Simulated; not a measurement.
# ZrCu: energies, forces and stress near the listed structure

Aim: see how energy, forces, stress and gap of ZrCu answer to moves of single atoms, random distortions, distortions that keep the symmetry, other functionals. Nothing is relaxed unless a step says so.

Program: an electronic-structure code. Level of theory: DFT PBE, scalar-relativistic, plane waves, PAW. These are calculated values, not measurements.

### Step 1. The system as given

Symmetry: Pm-3m, No. 221, cubic system. The conventional cell has a = 3.253 Å, b = 3.253 Å, c = 3.253 Å, α = 90.00°, β = 90.00°, γ = 90.00°. Zr (site symmetry m-3m) is surrounded by 8 Cu at 2.82 Å. Cu (site symmetry m-3m) has 8 Zr at 2.82 Å as nearest neighbours.

Coordinates:

```
CELL_PARAMETERS angstrom
3.25266 0.00000 0.00000
0.00000 3.25266 0.00000
0.00000 0.00000 3.25266
ATOMIC_POSITIONS crystal
Zr 0.50000 0.50000 0.50000
Cu 0.00000 0.00000 0.00000
```

The structure comes from the Materials Project (structure only).

### Step 2. A single atom displaced

The change: atom 2 (Cu) moved by 0.15 Å.

File input.yaml:

```yaml
crystal:
  lattice:
    - [3.25266425, 0.0, 0.0]
    - [0.0, 3.25266425, 0.0]
    - [0.0, 0.0, 3.25266425]
  atoms:
    - { symbol: Zr, position: [0.5, 0.5, 0.5] }
    - { symbol: Cu, position: [0.0461160416, 0.0, 0.0] }
basis:
  ecutwfc: 420
kpoints:
  mp_grid: { grid: [12, 12, 12] }
hamiltonian:
  xc: pbe
scf:
  occupations: { method: gaussian, width: 0.1 }
output:
  forces: true
  stress: true
  eigenvalues: true
```

Run with:

```bash
$ dft run input.yaml --threads 1 --pin off --max-ram 1331MiB --backend cpu --events-out ev --progress --plain --runs-dir out
```

Output, shortened:

```text
Warning: RAYON_NUM_THREADS=1 ignored (pool sized by the plan → 1); use --threads N
[...]
Pseudopotentials: kind: paw
Pseudopotential: Zr, paw, valence charge 12, recommended cutoff 420 eV (normal), Zr.paw
Pseudopotential: Cu, paw, valence charge 19, recommended cutoff 420 eV (normal), Cu.paw
Functional definition: PBE
[...]
Crystal: 2 atoms, lattice volume = 34.413 Å³
Basis set: ecut = 420 eV, 691 PW (Γ), exchange–correlation on 48×48×48 points (8 copies of the dense FFT grid, shifted against one another)
Bands: 20, of which v1, the nominal top of the filled ones, is band 16 counted from 1 (15 counted from 0)
Symmetry: 8 space group operations
Space group: P4mm (ITA 99), of the structure as read, at distance tolerance 3.3e-5 Å
k-points: 196 of 1728 (time reversal used)
[...]
SCF iter   1: F=—  HF=-10809.214757 eV  |F-HF|=—  |Δ(HF+E_count)|=         —  Δρ=3.58e-3  dr2=2.65e-3  ethr=1.77e-3  ⟨swp⟩=4.1  Hψ=14963  notcnv=0
[...]
SCF iter   6: F=-10809.214660 eV  HF=-10809.214660 eV  |F-HF|=4.48e-9  |Δ(HF+E_count)|=   1.22e-7  Δρ=9.59e-6  dr2=1.54e-8  ethr=3.23e-10  ⟨swp⟩=4.3  Hψ=13545  notcnv=0
[...]
SCF converged after 6 iterations
Free energy (F): -10809.214660 eV
[...]
E sigma→0 (E₀):  -10809.206142 eV
Entropy (-TS):   -0.017036 eV (-8.518 meV/atom)
Fermi energy:    15.285924 eV
[...]
--- Forces (eV/Å), atoms counted from 1 ---
  atom   1  Zr     0.50256428    -0.00000000     0.00000000
  atom   2  Cu    -0.50253132    -0.00000000     0.00000000
[...]
--- Stress (GPa, compression-positive) ---
        2.610872       0.000000       0.000000
        0.000000       2.863357       0.000000
        0.000000       0.000000       2.863357
  P = ⅓ Tr σ = 2.7792 GPa (27.792 kbar)
--- Band table (eV; the first three rows and the last of 196) ---
  k-point 0: bands = ["-97.6703", "-55.0344", "-55.0344", "-55.0127", "-33.5073", "-11.3365", "-11.3365", "-11.3200", "8.0680", "11.1171", "11.1865", "12.2308", "12.2713", "12.2713", "15.1255", "15.2223", "19.2525", "19.2525", "19.2835", "22.2117"]
[...]
```

Run time: 4.9 s. Hardware: 1 thread of an x86-64 CPU, shared host; peak memory 0.46 GiB.

### Step 3. A random distortion, cell strained

What differs from the listed cell: strain xx, yy, zz, yz, xz, xy = +0.1, -1.5, -0.4, +0.1, +0.1, -1.0 %; atoms moved by 0.25 Å root mean square, at most 0.25 Å.

File input.yaml:

```yaml
crystal:
  lattice:
    - [3.2544206887, -0.0325266425, 0.0019190719]
    - [-0.0325266425, 3.2040043928, 0.0021142318]
    - [0.0019190719, 0.0021142318, 3.2398487529]
  atoms:
    - { symbol: Zr, position: [0.5555667558, 0.5398473344, 0.5351004565] }
    - { symbol: Cu, position: [-0.0555667558, -0.0398473344, -0.0351004565] }
basis:
  ecutwfc: 420
kpoints:
  mp_grid: { grid: [12, 12, 12] }
hamiltonian:
  xc: pbe
scf:
  occupations: { method: gaussian, width: 0.1 }
output:
  forces: true
  stress: true
  eigenvalues: true
  populations: true
```

Run with:

```bash
$ dft run input.yaml --threads 1 --pin off --max-ram 1331MiB --backend cpu --events-out ev --progress --plain --runs-dir out
```

Output, shortened:

```text
Warning: RAYON_NUM_THREADS=1 ignored (pool sized by the plan → 1); use --threads N
[...]
[... 4 set-up lines as earlier in the session ...]
[...]
Crystal: 2 atoms, lattice volume = 33.779 Å³
Basis set: ecut = 420 eV, 667 PW (Γ), exchange–correlation on 48×48×48 points (8 copies of the dense FFT grid, shifted against one another)
Bands: 20, of which v1, the nominal top of the filled ones, is band 16 counted from 1 (15 counted from 0)
Symmetry: 1 space group operations
Space group: P1 (ITA 1), of the structure as read, at distance tolerance 3.2e-5 Å
k-points: 868 of 1728 (time reversal used)
[...]
SCF converged after 6 iterations
Free energy (F): -10808.642954 eV
[...]
E sigma→0 (E₀):  -10808.637417 eV
Entropy (-TS):   -0.011074 eV (-5.537 meV/atom)
Fermi energy:    15.575002 eV
[...]
--- Forces (eV/Å), atoms counted from 1 ---
  atom   1  Zr    -2.03144541    -1.64536165    -1.42905861
  atom   2  Cu     2.03132448     1.64537344     1.42909895
[...]
--- Stress (GPa, compression-positive) ---
       11.859882       7.849350       6.430176
        7.849350      14.249891       5.282549
        6.430174       5.282548      14.894215
  P = ⅓ Tr σ = 13.6680 GPa (136.680 kbar)
--- Band table (eV; the first three rows and the last of 868) ---
  k-point 0: bands = ["-97.7560", "-55.2131", "-55.0855", "-55.0400", "-33.0539", "-10.9904", "-10.8829", "-10.8507", "8.4125", "10.9979", "11.1981", "11.9107", "12.2854", "12.3072", "15.0442", "15.3130", "19.4980", "19.5822", "19.7089", "23.1127"]
[...]
--- Löwdin populations: 2 sites ---
  site symbol       q [e]
     0     Zr     12.2190
     1     Cu     18.5529
  spilling = 0.007358 (of n_electrons = 31.000000)
```

It took 26 s on 1 thread of an x86-64 CPU, shared host; peak memory 0.85 GiB.

Per atom:

```tsv
atom	Löwdin electrons
Zr1	12.22
Cu2	18.55
```

The Löwdin counts miss 0.23 of the 31 electrons, which the atomic orbitals do not span, so they are no charges.

Sizes of the forces (eV/Å): Zr1 2.98, Cu2 2.98.

### Step 4. A change within the space group

The change: strain xx, yy, zz, yz, xz, xy = +4.8, +4.8, +4.8, +0.0, +0.0, +0.0 %.

File input.yaml:

```yaml
crystal:
  lattice:
    - [3.4080114946, 0.0, 0.0]
    - [0.0, 3.4080114946, 0.0]
    - [0.0, 0.0, 3.4080114946]
  atoms:
    - { symbol: Zr, position: [0.5, 0.5, 0.5] }
    - { symbol: Cu, position: [0.0, 0.0, 0.0] }
basis:
  ecutwfc: 420
kpoints:
  mp_grid: { grid: [14, 14, 14] }
hamiltonian:
  xc: pbe
scf:
  occupations: { method: gaussian, width: 0.1 }
output:
  forces: true
  stress: true
  eigenvalues: true
  populations: true
```

Run with:

```bash
$ dft run input.yaml --threads 1 --pin off --max-ram 1331MiB --backend cpu --events-out ev --progress --plain --runs-dir out
```

Output, shortened:

```text
Warning: RAYON_NUM_THREADS=1 ignored (pool sized by the plan → 1); use --threads N
[...]
[... 4 set-up lines as earlier in the session ...]
[...]
Crystal: 2 atoms, lattice volume = 39.582 Å³
Basis set: ecut = 420 eV, 751 PW (Γ), exchange–correlation on 48×48×48 points (8 copies of the dense FFT grid, shifted against one another)
Bands: 20, of which v1, the nominal top of the filled ones, is band 16 counted from 1 (15 counted from 0)
Symmetry: 48 space group operations
Space group: Pm-3m (ITA 221), of the structure as read, at distance tolerance 3.4e-5 Å
k-points: 120 of 2744
[...]
SCF iter   1: F=—  HF=-10809.077357 eV  |F-HF|=—  |Δ(HF+E_count)|=         —  Δρ=2.67e-3  dr2=2.46e-3  ethr=1.77e-3  ⟨swp⟩=4.1  Hψ=9164  notcnv=0
[...]
SCF converged after 6 iterations
Free energy (F): -10809.077364 eV
[...]
E sigma→0 (E₀):  -10809.068959 eV
Entropy (-TS):   -0.016811 eV (-8.405 meV/atom)
Fermi energy:    12.903940 eV
[...]
--- Forces (eV/Å), atoms counted from 1 ---
  atom   1  Zr     0.00000000    -0.00000000    -0.00000000
  atom   2  Cu     0.00000000     0.00000000     0.00000000
[...]
--- Stress (GPa, compression-positive) ---
      -11.261120       0.000000       0.000000
        0.000000     -11.261120       0.000000
        0.000000       0.000000     -11.261120
  P = ⅓ Tr σ = -11.2611 GPa (-112.611 kbar)
--- Band table (eV; the first three rows and the last of 120) ---
  k-point 0: bands = ["-99.6950", "-57.0547", "-57.0547", "-57.0547", "-36.2856", "-14.1340", "-14.1340", "-14.1340", "6.2399", "9.3926", "9.3926", "10.2495", "10.2495", "10.2495", "12.8258", "12.8258", "16.2472", "16.2472", "16.2472", "19.1492"]
[...]
--- Löwdin populations: 2 sites ---
  site symbol       q [e]
     0     Zr     12.0506
     1     Cu     18.6796
  spilling = 0.008703 (of n_electrons = 31.000000)
```

It took 2.7 s on 1 thread of an x86-64 CPU, shared host; peak memory 0.38 GiB.

Site by site:

```tsv
atom	Löwdin electrons
Zr1	12.05
Cu2	18.68
```

The Löwdin counts miss 0.27 of the 31 electrons, which the atomic orbitals do not span, so they are no charges.

### Step 5. Functional and cell changed: LDA

The change: strain xx, yy, zz, yz, xz, xy = -3.9, -3.9, -3.9, +0.0, +0.0, +0.0 %.

File input.yaml:

```yaml
crystal:
  lattice:
    - [3.126656037, 0.0, 0.0]
    - [0.0, 3.126656037, 0.0]
    - [0.0, 0.0, 3.126656037]
  atoms:
    - { symbol: Zr, position: [0.5, 0.5, 0.5] }
    - { symbol: Cu, position: [0.0, 0.0, 0.0] }
basis:
  ecutwfc: 420
kpoints:
  mp_grid: { grid: [14, 14, 14] }
hamiltonian:
  xc: lda
scf:
  occupations: { method: gaussian, width: 0.1 }
output:
  forces: true
  stress: true
  eigenvalues: true
```

Run with:

```bash
$ dft run input.yaml --threads 1 --pin off --max-ram 1331MiB --backend cpu --events-out ev --progress --plain --runs-dir out
```

Output, shortened:

```text
Warning: RAYON_NUM_THREADS=1 ignored (pool sized by the plan → 1); use --threads N
[...]
[... 3 set-up lines as earlier in the session ...]
Functional definition: SPW92
[...]
Crystal: 2 atoms, lattice volume = 30.566 Å³
Basis set: ecut = 420 eV, 619 PW (Γ)
Bands: 20, of which v1, the nominal top of the filled ones, is band 16 counted from 1 (15 counted from 0)
[... 1 set-up line as earlier in the session ...]
Space group: Pm-3m (ITA 221), of the structure as read, at distance tolerance 3.1e-5 Å
k-points: 120 of 2744
[...]
SCF iter   1: F=—  HF=-10633.367418 eV  |F-HF|=—  |Δ(HF+E_count)|=         —  Δρ=9.34e-3  dr2=8.85e-3  ethr=1.77e-3  ⟨swp⟩=4.2  Hψ=9164  notcnv=0
[...]
SCF iter   6: F=-10633.364623 eV  HF=-10633.364623 eV  |F-HF|=1.21e-9  |Δ(HF+E_count)|=   3.38e-8  Δρ=4.15e-6  dr2=2.78e-9  ethr=3.23e-10  ⟨swp⟩=4.3  Hψ=7988  notcnv=0
[...]
SCF converged after 6 iterations
Free energy (F): -10633.364623 eV
[...]
E sigma→0 (E₀):  -10633.358108 eV
Entropy (-TS):   -0.013030 eV (-6.515 meV/atom)
Fermi energy:    17.240921 eV
[...]
--- Forces (eV/Å), atoms counted from 1 ---
  atom   1  Zr     0.00000000    -0.00000000     0.00000000
  atom   2  Cu     0.00000000    -0.00000000    -0.00000000
[...]
--- Stress (GPa, compression-positive) ---
       10.145321       0.000000       0.000000
        0.000000      10.145321       0.000000
        0.000000       0.000000      10.145321
  P = ⅓ Tr σ = 10.1453 GPa (101.453 kbar)
--- Band table (eV; the first three rows and the last of 120) ---
  k-point 0: bands = ["-95.1955", "-52.9990", "-52.9990", "-52.9990", "-31.1674", "-8.9769", "-8.9769", "-8.9769", "9.5270", "12.4763", "12.4763", "13.8217", "13.8217", "13.8217", "17.1283", "17.1283", "21.8042", "21.8042", "21.8042", "24.7262"]
[...]
```

Wall time 1.8 s (1 thread of an x86-64 CPU, shared host); peak memory 0.38 GiB.

(Continued in part 2 of 2.)
